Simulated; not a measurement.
**CsIn3: a trial structure relaxed**

Where does CsIn3 go from the start given, structure reported for this formula (I-4m2, No. 119)?

Program: an electronic-structure code. Level of theory: DFT PBE, scalar-relativistic, plane waves, PAW. These are calculated values, not measurements.

**1. The structure to begin with**

The structure is tetragonal, space group I-4m2 (No. 119). The conventional cell has a = 7.047 Å, b = 7.047 Å, c = 16.803 Å, α = 90.00°, β = 90.00°, γ = 90.00°. Cs (site symmetry 2mm) has 3 Cs at 4.11 to 4.13 Å and 12 In at 4.12 to 4.20 Å as nearest neighbours. Cs (site symmetry -4m2) has 12 In at 3.99 to 4.20 Å and 4 Cs at 4.13 Å as nearest neighbours. In (site symmetry m) has 5 In at 2.77 to 3.12 Å as nearest neighbours. In (site symmetry -4m2) has 4 In at 2.81 Å as nearest neighbours. Around In (site symmetry m) lie 6 In at 2.91 to 3.12 Å.

Structure file:

```
CELL_PARAMETERS angstrom
-3.52350 3.52350 8.40150
3.52350 -3.52350 8.40150
3.52350 3.52350 -8.40150
ATOMIC_POSITIONS crystal
Cs 0.12780 0.62780 0.50000
Cs 0.37220 0.87220 0.50000
Cs 0.00000 0.00000 0.00000
In 0.60840 0.30500 0.69660
In 0.69500 0.39160 0.30340
In 0.60840 0.91180 0.30340
In 0.08820 0.39160 0.69660
In 0.50000 0.50000 0.00000
In 0.77920 0.57260 0.79340
In 0.42740 0.22080 0.20660
In 0.77920 0.98580 0.20660
In 0.01420 0.22080 0.79340
```

**2. A first look at the start**

input.yaml reads:

```yaml
crystal:
  lattice:
    - [-3.5235, 3.5235, 8.4015]
    - [3.5235, -3.5235, 8.4015]
    - [3.5235, 3.5235, -8.4015]
  atoms:
    - { symbol: Cs, position: [0.1278, 0.6278, 0.5] }
    - { symbol: Cs, position: [0.3722, 0.8722, 0.5] }
    - { symbol: Cs, position: [0.0, 0.0, 0.0] }
    - { symbol: In, position: [0.6084, 0.305, 0.6966] }
    - { symbol: In, position: [0.695, 0.3916, 0.3034] }
    - { symbol: In, position: [0.6084, 0.9118, 0.3034] }
    - { symbol: In, position: [0.0882, 0.3916, 0.6966] }
    - { symbol: In, position: [0.5, 0.5, 0.0] }
    - { symbol: In, position: [0.7792, 0.5726, 0.7934] }
    - { symbol: In, position: [0.4274, 0.2208, 0.2066] }
    - { symbol: In, position: [0.7792, 0.9858, 0.2066] }
    - { symbol: In, position: [0.0142, 0.2208, 0.7934] }
basis:
  ecutwfc: 420
kpoints:
  mp_grid: { grid: [4, 4, 4] }
hamiltonian:
  xc: pbe
scf:
  occupations: { method: gaussian, width: 0.1 }
  lower_state_search: "off"
output:
  forces: true
  stress: true
  eigenvalues: true
```

Run with:

```sh
dft run input.yaml --threads 4 --pin off --max-ram 10240MiB --backend cpu --events-out ev --progress --plain --runs-dir out
```

The log of the run (excerpt; [...] marks lines left out):

```text
Warning: RAYON_NUM_THREADS=4 ignored (pool sized by the plan → 4); use --threads N
[...]
Pseudopotentials: kind: paw
Pseudopotential: Cs, paw, valence charge 9, recommended cutoff 420 eV (normal), Cs.paw
Pseudopotential: In, paw, valence charge 13, recommended cutoff 420 eV (normal), In.paw
Functional definition: PBE
[...]
Crystal: 12 atoms, lattice volume = 417.220 Å³
Basis set: ecut = 420 eV, 8169 PW (Γ), exchange–correlation on 144×144×144 points (8 copies of the dense FFT grid, shifted against one another)
Bands: 87, of which v1, the nominal top of the filled ones, is band 72 counted from 1 (71 counted from 0)
Symmetry: 8 space group operations
Space group: I-4m2 (ITA 119), of the structure as read, at distance tolerance 7.5e-5 Å
[...]
Entropy (-TS):   -0.000269 eV (-0.022 meV/atom)
Fermi energy:    7.988885 eV
[...]
--- Forces (eV/Å), atoms counted from 1 ---
  atom   1  Cs    -0.00000000     0.00000000    -0.00176788
  atom   2  Cs     0.00000000    -0.00000000     0.00176788
  atom   3  Cs    -0.00000000     0.00000000    -0.00000000
  atom   4  In     0.16337539     0.00000000    -0.05670889
  atom   5  In     0.00000000    -0.16337539     0.05670889
  atom   6  In    -0.16337539     0.00000000    -0.05670889
  atom   7  In     0.00000000     0.16337539     0.05670889
  atom   8  In     0.00000000     0.00000000    -0.00000000
[...]
--- Stress (GPa, compression-positive) ---
        2.086376       0.000000       0.000000
        0.000000       2.086376       0.000000
        0.000000       0.000000       1.877307
  P = ⅓ Tr σ = 2.0167 GPa (20.167 kbar)
--- Band table (eV; the first three rows and the last of 13) ---
[...]
```

Run time: 8.7 s. Hardware: 4 threads of Intel Xeon 6975P-C (Granite Rapids), shared host; peak memory 1.3 GiB.

From the probe: pressure 2.0 GPa, largest force 0.17 eV/Å, gap on this mesh 0.36 eV. By this gap the next run takes a mesh of 8×8×8 and a smearing of 0.02 eV.

(Continued in part 2 of 3.)
